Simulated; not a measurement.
# The series with 81 electrons, Tl to Bk¹⁶⁺

What does a rising nuclear charge do to the levels of a fixed set of electrons? The series is run ion by ion, all in [Hg] 6p1.

Program: a radial shooting solver on a logarithmic mesh, Libxc functionals. Level of theory: scalar-relativistic Kohn-Sham, SCAN, spin-polarised, spherical densities, finite nucleus; open shells are filled with parallel spins first. These are calculated values, not measurements, unless marked.

## Step 1: The atom as given

```
electrons     : 81
ions          : Tl, Bi²⁺, At⁴⁺, Fr⁶⁺, Ac⁸⁺, Pa¹⁰⁺, Np¹²⁺, Am¹⁴⁺, Bk¹⁶⁺
configuration : [Hg] 6p1
```

The outer shells:

[Hg] 6p1
```
[Hg] core
6p [↑ ][  ][  ]
```

In the logs a row gives level, spin channel, occupation and eigenvalue; Etot, Ekin, Encl (electron-nucleus), Eh (Hartree) and Exc are energies, all in hartree; err is the last residual, it the number of iterations.

## Step 2: Tl

Settings of this run:

```text
Z 81
configuration [Hg] 6p1
relativity scalar-relativistic
functional scan,scan
spin polarised
nucleus finite rms 5.4759 fm
c 137.035999084
```

Command:

```sh
python run_ks.py task.json out
```

This one command runs every case of the session in turn.

Log:

```text
1s      1   1.0000       -3148.80684323
2s      1   1.0000        -561.74177997
2p      1   3.0000        -483.11750069
3s      1   1.0000        -134.56876660
3p      1   3.0000        -111.81301487
3d      1   5.0000         -88.15813901
4s      1   1.0000         -30.27642944
4p      1   3.0000         -22.78378141
4d      1   5.0000         -13.95954259
4f      1   7.0000          -4.23482247
5s      1   1.0000          -4.90130076
5p      1   3.0000          -2.86115598
5d      1   5.0000          -0.58147238
6s      1   1.0000          -0.37616028
6p      1   1.0000          -0.10166965
1s      2   1.0000       -3148.80658866
2s      2   1.0000        -561.74175026
2p      2   3.0000        -483.11737312
3s      2   1.0000        -134.56864555
3p      2   3.0000        -111.81286317
3d      2   5.0000         -88.15800352
4s      2   1.0000         -30.27636463
4p      2   3.0000         -22.78372757
4d      2   5.0000         -13.95940252
4f      2   7.0000          -4.23448461
5s      2   1.0000          -4.90254634
5p      2   3.0000          -2.86315922
5d      2   5.0000          -0.57824513
6s      2   1.0000          -0.35578524
6p      2   0.0000          -0.05770000
Etot -20243.792440059573
Ekin 22788.32756642984
Encl -50474.619315306016
Eh 7822.303609556089
Exc -379.8043007394898
err 1.896252776879163e-06
it 12
```

6p up is the highest filled level (-2.767 eV).

Radial moments (bohr):

| level | occupation | energy (eV) | <r> | outermost maximum (interpolated) | 90 % within | nodes |
| --- | --- | --- | --- | --- | --- | --- |
| 5p down | 3 | -77.911 | 1.007 | 0.906 | 1.45 | 3 |
| 5p up | 3 | -77.856 | 1.007 | 0.906 | 1.46 | 3 |
| 5d up | 5 | -15.823 | 1.396 | 1.11 | 2.16 | 2 |
| 5d down | 5 | -15.735 | 1.385 | 1.11 | 2.13 | 2 |
| 6s up | 1 | -10.236 | 2.498 | 2.07 | 3.72 | 5 |
| 6s down | 1 | -9.681 | 2.444 | 2.06 | 3.60 | 5 |
| 6p up | 1 | -2.767 | 3.682 | 2.89 | 5.69 | 4 |
| 6p down | 0 | -1.570 | 3.485 | 2.71 | 5.42 | 4 |

Radial density 4πr²ρ:

| r (bohr) | 4πr²ρ (e/bohr) |
| --- | --- |
| 0.000729 | 7.314 |
| 0.00117 | 14.61 |
| 0.00187 | 27.90 |
| 0.00300 | 49.64 |
| 0.00481 | 79.03 |
| 0.00772 | 105.9 |
| 0.0124 | 111.9 |
| 0.0198 | 100.3 |
| 0.0318 | 120.4 |
| 0.0510 | 153.2 |
| 0.0817 | 121.6 |
| 0.131 | 141.7 |
| 0.210 | 94.37 |
| 0.337 | 93.69 |
| 0.540 | 52.47 |
| 0.866 | 24.14 |
| 1.39 | 11.43 |
| 2.23 | 3.154 |
| 3.60 | 0.6740 |
| 5.76 | 0.09010 |

## Step 3: Bi²⁺

Settings of this run:

```text
Z 83
configuration [Hg] 6p1
relativity scalar-relativistic
functional scan,scan
spin polarised
nucleus finite rms 5.5211 fm
c 137.035999084
```

Log:

```text
1s      1   1.0000       -3334.69728726
2s      1   1.0000        -600.83712210
2p      1   3.0000        -514.06453483
3s      1   1.0000        -146.03531221
3p      1   3.0000        -121.11183819
3d      1   5.0000         -95.98578834
4s      1   1.0000         -34.27600317
4p      1   3.0000         -26.07347341
4d      1   5.0000         -16.65046039
4f      1   7.0000          -6.31664511
5s      1   1.0000          -6.54957359
5p      1   3.0000          -4.25102363
5d      1   5.0000          -1.66232881
6s      1   1.0000          -1.15286105
6p      1   1.0000          -0.72611337
1s      2   1.0000       -3334.69662346
2s      2   1.0000        -600.83683733
2p      2   3.0000        -514.06402354
3s      2   1.0000        -146.03491277
3p      2   3.0000        -121.11134856
3d      2   5.0000         -95.98525878
4s      2   1.0000         -34.27551763
4p      2   3.0000         -26.07304326
4d      2   5.0000         -16.64977369
4f      2   7.0000          -6.31546872
5s      2   1.0000          -6.55035662
5p      2   3.0000          -4.25325902
5d      2   5.0000          -1.65752865
6s      2   1.0000          -1.12953220
6p      2   0.0000          -0.67880025
Etot -21526.718479351926
Ekin 24400.183887114443
Encl -53741.796672183096
Eh 8210.47160895657
Exc -395.5773032398432
err 5.435377833822021e-06
it 12
```

Run time: 0.26 s. Hardware: 1 thread of Arm Neoverse V2, shared host; peak memory 0.24 GiB.

6p up is the highest filled level (-19.759 eV).

## Step 4: At⁴⁺

Settings of this run:

```text
Z 85
configuration [Hg] 6p1
relativity scalar-relativistic
functional scan,scan
spin polarised
nucleus finite rms 5.5391 fm
c 137.035999084
```

Log:

```text
1s      1   1.0000       -3528.33688965
2s      1   1.0000        -642.13310157
2p      1   3.0000        -546.38409630
3s      1   1.0000        -158.38329420
3p      1   3.0000        -131.08043761
3d      1   5.0000        -104.40211137
4s      1   1.0000         -38.76632832
4p      1   3.0000         -29.78593643
4d      1   5.0000         -19.73430920
4f      1   7.0000          -8.78164005
5s      1   1.0000          -8.52162812
5p      1   3.0000          -5.93507100
5d      1   5.0000          -3.02183601
6s      1   1.0000          -2.15069159
6p      1   1.0000          -1.56860683
1s      2   1.0000       -3528.33583181
2s      2   1.0000        -642.13254842
2p      2   3.0000        -546.38319125
3s      2   1.0000        -158.38259243
3p      2   3.0000        -131.07959408
3d      2   5.0000        -104.40117328
4s      2   1.0000         -38.76540566
4p      2   3.0000         -29.78509565
4d      2   5.0000         -19.73307073
4f      2   7.0000          -8.77970790
5s      2   1.0000          -8.52194730
5p      2   3.0000          -5.93746530
5d      2   5.0000          -3.01664114
6s      2   1.0000          -2.12052587
6p      2   0.0000          -1.51369865
Etot -22859.98595665764
Ekin 26100.17878470377
Encl -57139.32452427705
Eh 8590.511211149127
Exc -411.3514282334877
err 7.387413898051696e-06
it 12
```

It took 0.25 s on 1 thread of Arm Neoverse V2, shared host; peak memory 0.24 GiB.

Highest occupied level: 6p up at -42.684 eV.

## Step 5: Fr⁶⁺

Settings of this run:

```text
Z 87
configuration [Hg] 6p1
relativity scalar-relativistic
functional scan,scan
spin polarised
nucleus finite rms 5.6951 fm
c 137.035999084
```

Log:

```text
1s      1   1.0000       -3729.81484575
2s      1   1.0000        -685.64763546
2p      1   3.0000        -580.03915544
3s      1   1.0000        -171.57940435
3p      1   3.0000        -141.67048008
3d      1   5.0000        -113.35416370
4s      1   1.0000         -43.69917894
4p      1   3.0000         -33.86732160
4d      1   5.0000         -23.15614054
4f      1   7.0000         -11.57457765
5s      1   1.0000         -10.76600538
5p      1   3.0000          -7.86113125
5d      1   5.0000          -4.61079585
6s      1   1.0000          -3.32968726
6p      1   1.0000          -2.58441063
1s      2   1.0000       -3729.81338878
2s      2   1.0000        -685.64680284
2p      2   3.0000        -580.03784668
3s      2   1.0000        -171.57837802
3p      2   3.0000        -141.66926845
3d      2   5.0000        -113.35280741
4s      2   1.0000         -43.69782067
4p      2   3.0000         -33.86613024
4d      2   5.0000         -23.15435679
4f      2   7.0000         -11.57194291
5s      2   1.0000         -10.76612044
5p      2   3.0000          -7.86386828
5d      2   5.0000          -4.60545668
6s      2   1.0000          -3.29235562
6p      2   0.0000          -2.52117374
Etot -24244.147805560617
Ekin 27891.13170490286
Encl -60674.746768511206
Eh 8966.660004291158
Exc -427.1927462434296
err 7.705963693045125e-06
it 12
```

Wall time 0.25 s (1 thread of Arm Neoverse V2, shared host); peak memory 0.24 GiB.

6p up is the highest filled level (-70.325 eV).

## Step 6: Ac⁸⁺

Settings of this run:

```text
Z 89
configuration [Hg] 6p1
relativity scalar-relativistic
functional scan,scan
spin polarised
nucleus finite rms 5.6697 fm
c 137.035999084
```

Log:

```text
1s      1   1.0000       -3939.77388227
2s      1   1.0000        -731.51683626
2p      1   3.0000        -615.02013808
3s      1   1.0000        -185.64131585
3p      1   3.0000        -152.86311684
3d      1   5.0000        -122.81832836
4s      1   1.0000         -49.06247959
4p      1   3.0000         -38.29481807
4d      1   5.0000         -26.89136756
4f      1   7.0000         -14.67057308
5s      1   1.0000         -13.26391899
5p      1   3.0000         -10.00781551
5d      1   5.0000          -6.40825934
6s      1   1.0000          -4.67605681
6p      1   1.0000          -3.75677436
1s      2   1.0000       -3939.77201932
2s      2   1.0000        -731.51571313
2p      2   3.0000        -615.01841548
3s      2   1.0000        -185.63994402
3p      2   3.0000        -152.86152509
3d      2   5.0000        -122.81654649
4s      2   1.0000         -49.06069365
4p      2   3.0000         -38.29320512
4d      2   5.0000         -26.88904763
4f      2   7.0000         -14.66727124
5s      2   1.0000         -13.26406761
5p      2   3.0000         -10.01109529
5d      2   5.0000          -6.40291003
6s      2   1.0000          -4.63145433
6p      2   0.0000          -3.68495102
Etot -25681.15190339327
Ekin 29783.42956970718
Encl -64362.304866190156
Eh 9340.873999376412
Exc -443.1506062867045
err 7.5737145844085794e-06
it 12
```

Run time: 0.26 s. Hardware: 1 thread of Arm Neoverse V2, shared host; peak memory 0.24 GiB.

Highest occupied level: 6p up at -102.23 eV.

## Step 7: Pa¹⁰⁺

Settings of this run:

```text
Z 91
configuration [Hg] 6p1
relativity scalar-relativistic
functional scan,scan
spin polarised
nucleus finite rms 5.6995 fm
c 137.035999084
```

Log:

```text
1s      1   1.0000       -4158.32044200
2s      1   1.0000        -779.80499301
2p      1   3.0000        -651.33080661
3s      1   1.0000        -200.57823217
3p      1   3.0000        -164.65071899
3d      1   5.0000        -132.78181392
4s      1   1.0000         -54.84996692
4p      1   3.0000         -43.05598606
4d      1   5.0000         -30.92604221
4f      1   7.0000         -18.05524050
5s      1   1.0000         -16.00608204
5p      1   3.0000         -12.36386429
5d      1   5.0000          -8.40256872
6s      1   1.0000          -6.18296329
6p      1   1.0000          -5.07670026
1s      2   1.0000       -4158.31816483
2s      2   1.0000        -779.80356696
2p      2   3.0000        -651.32865842
3s      2   1.0000        -200.57649331
3p      2   3.0000        -164.64873493
3d      2   5.0000        -132.77959848
4s      2   1.0000         -54.84779237
4p      2   3.0000         -43.05404875
4d      2   5.0000         -30.92319434
4f      2   7.0000         -18.05129544
5s      2   1.0000         -16.00647158
5p      2   3.0000         -12.36789039
5d      2   5.0000          -8.39732780
6s      2   1.0000          -6.13103069
6p      2   0.0000          -4.99613098
Etot -27171.64851320617
Ekin 31780.196259929806
Encl -68206.85324971713
Eh 9714.25645366662
Exc -459.24797708546794
err 7.104234408335443e-06
it 12
```

Run time: 0.26 s. Hardware: 1 thread of Arm Neoverse V2, shared host; peak memory 0.24 GiB.

The top filled level is 6p up, -138.14 eV.

## Step 8: Np¹²⁺

Settings of this run:

```text
Z 93
configuration [Hg] 6p1
relativity scalar-relativistic
functional scan,scan
spin polarised
nucleus finite rms 5.7436 fm
c 137.035999084
```

Log:

```text
1s      1   1.0000       -4385.87885743
2s      1   1.0000        -830.63717090
2p      1   3.0000        -688.97861421
3s      1   1.0000        -216.41765384
3p      1   3.0000        -177.03030070
3d      1   5.0000        -143.23627452
4s      1   1.0000         -61.06412394
4p      1   3.0000         -48.14363429
4d      1   5.0000         -35.25113982
4f      1   7.0000         -21.71906057
5s      1   1.0000         -18.98907779
5p      1   3.0000         -14.92263320
5d      1   5.0000         -10.58635745
6s      1   1.0000          -7.84705497
6p      1   1.0000          -6.53867585
1s      2   1.0000       -4385.87615823
2s      2   1.0000        -830.63542930
2p      2   3.0000        -688.97602866
3s      2   1.0000        -216.41552684
3p      2   3.0000        -177.02791331
3d      2   5.0000        -143.23361859
4s      2   1.0000         -61.06157689
4p      2   3.0000         -48.14132542
4d      2   5.0000         -35.24777271
4f      2   7.0000         -21.71448803
5s      2   1.0000         -18.98989402
5p      2   3.0000         -14.92761783
5d      2   5.0000         -10.58135251
6s      2   1.0000          -7.78775156
6p      2   0.0000          -6.44919349
Etot -28717.114225865902
Ekin 33889.236982096074
Encl -72218.43165221058
Eh 10087.591660614544
Exc -475.5112163659378
err 6.511781399445905e-06
it 12
```

Run time: 0.26 s. Hardware: 1 thread of Arm Neoverse V2, shared host; peak memory 0.24 GiB.

The top filled level is 6p up, -177.93 eV.

## Step 9: Am¹⁴⁺

Settings of this run:

```text
Z 95
configuration [Hg] 6p1
relativity scalar-relativistic
functional scan,scan
spin polarised
nucleus finite rms 5.9048 fm
c 137.035999084
```

Log:

```text
1s      1   1.0000       -4622.62711842
2s      1   1.0000        -884.10451654
2p      1   3.0000        -727.97569187
3s      1   1.0000        -233.18159391
3p      1   3.0000        -190.00236361
3d      1   5.0000        -154.17651792
4s      1   1.0000         -67.70857070
4p      1   3.0000         -53.55374997
4d      1   5.0000         -39.86064819
4f      1   7.0000         -25.65542980
5s      1   1.0000         -22.21181184
5p      1   3.0000         -17.68010893
5d      1   5.0000         -12.95470633
6s      1   1.0000          -9.66672686
6p      1   1.0000          -8.13914025
1s      2   1.0000       -4622.62398945
2s      2   1.0000        -884.10244601
2p      2   3.0000        -727.97265647
3s      2   1.0000        -233.17905728
3p      2   3.0000        -189.99956189
3d      2   5.0000        -154.17341440
4s      2   1.0000         -67.70551974
4p      2   3.0000         -53.55107763
4d      2   5.0000         -39.85677000
4f      2   7.0000         -25.65023948
5s      2   1.0000         -22.21322604
5p      2   3.0000         -17.68627734
5d      2   5.0000         -12.95008787
6s      2   1.0000          -9.60002333
6p      2   0.0000          -8.04054332
Etot -30318.44194692707
Ekin 36114.82786460174
Encl -76402.7369989556
Eh 10461.42381859021
Exc -491.95663116341734
err 5.94555321737855e-06
it 12
```

Run time: 0.27 s. Hardware: 1 thread of Arm Neoverse V2, shared host; peak memory 0.24 GiB.

The top filled level is 6p up, -221.48 eV.

## Step 10: Bk¹⁶⁺

Settings of this run:

```text
Z 97
configuration [Hg] 6p1
relativity scalar-relativistic
functional scan,scan
spin polarised
nucleus finite rms 5.8153 fm
c 137.035999084
```

Log:

```text
1s      1   1.0000       -4869.89119867
2s      1   1.0000        -940.50810324
2p      1   3.0000        -768.33037814
3s      1   1.0000        -250.94367108
3p      1   3.0000        -203.56747087
3d      1   5.0000        -165.59741309
4s      1   1.0000         -74.80240038
4p      1   3.0000         -59.28347379
4d      1   5.0000         -44.74977065
4f      1   7.0000         -29.85900593
5s      1   1.0000         -25.67854380
5p      1   3.0000         -20.63357881
5d      1   5.0000         -15.50395033
6s      1   1.0000         -11.64260909
6p      1   1.0000          -9.87564893
1s      2   1.0000       -4869.88763049
2s      2   1.0000        -940.50568915
2p      2   3.0000        -768.32687878
3s      2   1.0000        -250.94070132
3p      2   3.0000        -203.56424345
3d      2   5.0000        -165.59385451
4s      2   1.0000         -74.79877389
4p      2   3.0000         -59.28047599
4d      2   5.0000         -44.74539049
4f      2   7.0000         -29.85320496
5s      2   1.0000         -25.68071826
5p      2   3.0000         -20.64118481
5d      2   5.0000         -15.49989324
6s      2   1.0000         -11.56848321
6p      2   0.0000          -9.76764794
Etot -31979.465812546372
Ekin 38479.79529348981
Encl -80786.97816692982
Eh 10836.348663478393
Exc -508.63160258475017
err 5.450456045349183e-06
it 12
```

It took 0.27 s on 1 thread of Arm Neoverse V2, shared host; peak memory 0.24 GiB.

6p up is the highest filled level (-268.73 eV).

## Step 11: What came out

| ion | E (hartree) | ε(5d down) (eV) | ε(6s up) (eV) | ε(6s down) (eV) | ε(6p up) (eV) | ε(6p down, empty) (eV) | <r>(6p up) (bohr) |
| --- | --- | --- | --- | --- | --- | --- | --- |
| Tl | -20243.7924 | -15.735 | -10.236 | -9.681 | -2.767 | -1.570 | 3.682 |
| Bi²⁺ | -21526.7185 | -45.104 | -31.371 | -30.736 | -19.759 | -18.471 | 2.602 |
| At⁴⁺ | -22859.9860 | -82.087 | -58.523 | -57.702 | -42.684 | -41.190 | 2.169 |
| Fr⁶⁺ | -24244.1478 | -125.32 | -90.605 | -89.590 | -70.325 | -68.605 | 1.900 |
| Ac⁸⁺ | -25681.1519 | -174.23 | -127.24 | -126.03 | -102.23 | -100.27 | 1.708 |
| Pa¹⁰⁺ | -27171.6485 | -228.50 | -168.25 | -166.83 | -138.14 | -135.95 | 1.559 |
| Np¹²⁺ | -28717.1142 | -287.93 | -213.53 | -211.92 | -177.93 | -175.49 | 1.439 |
| Am¹⁴⁺ | -30318.4419 | -352.39 | -263.05 | -261.23 | -221.48 | -218.79 | 1.340 |
| Bk¹⁶⁺ | -31979.4658 | -421.77 | -316.81 | -314.79 | -268.73 | -265.79 | 1.255 |

What this shows: From Tl to Bk¹⁶⁺ the 6p up level deepens by a factor 97.1 and shrinks by a factor 2.93. The order of these tabulated levels, which need not hold every outer shell, does not change along the series. The configuration is held, so it need not be the ground state of every ion.
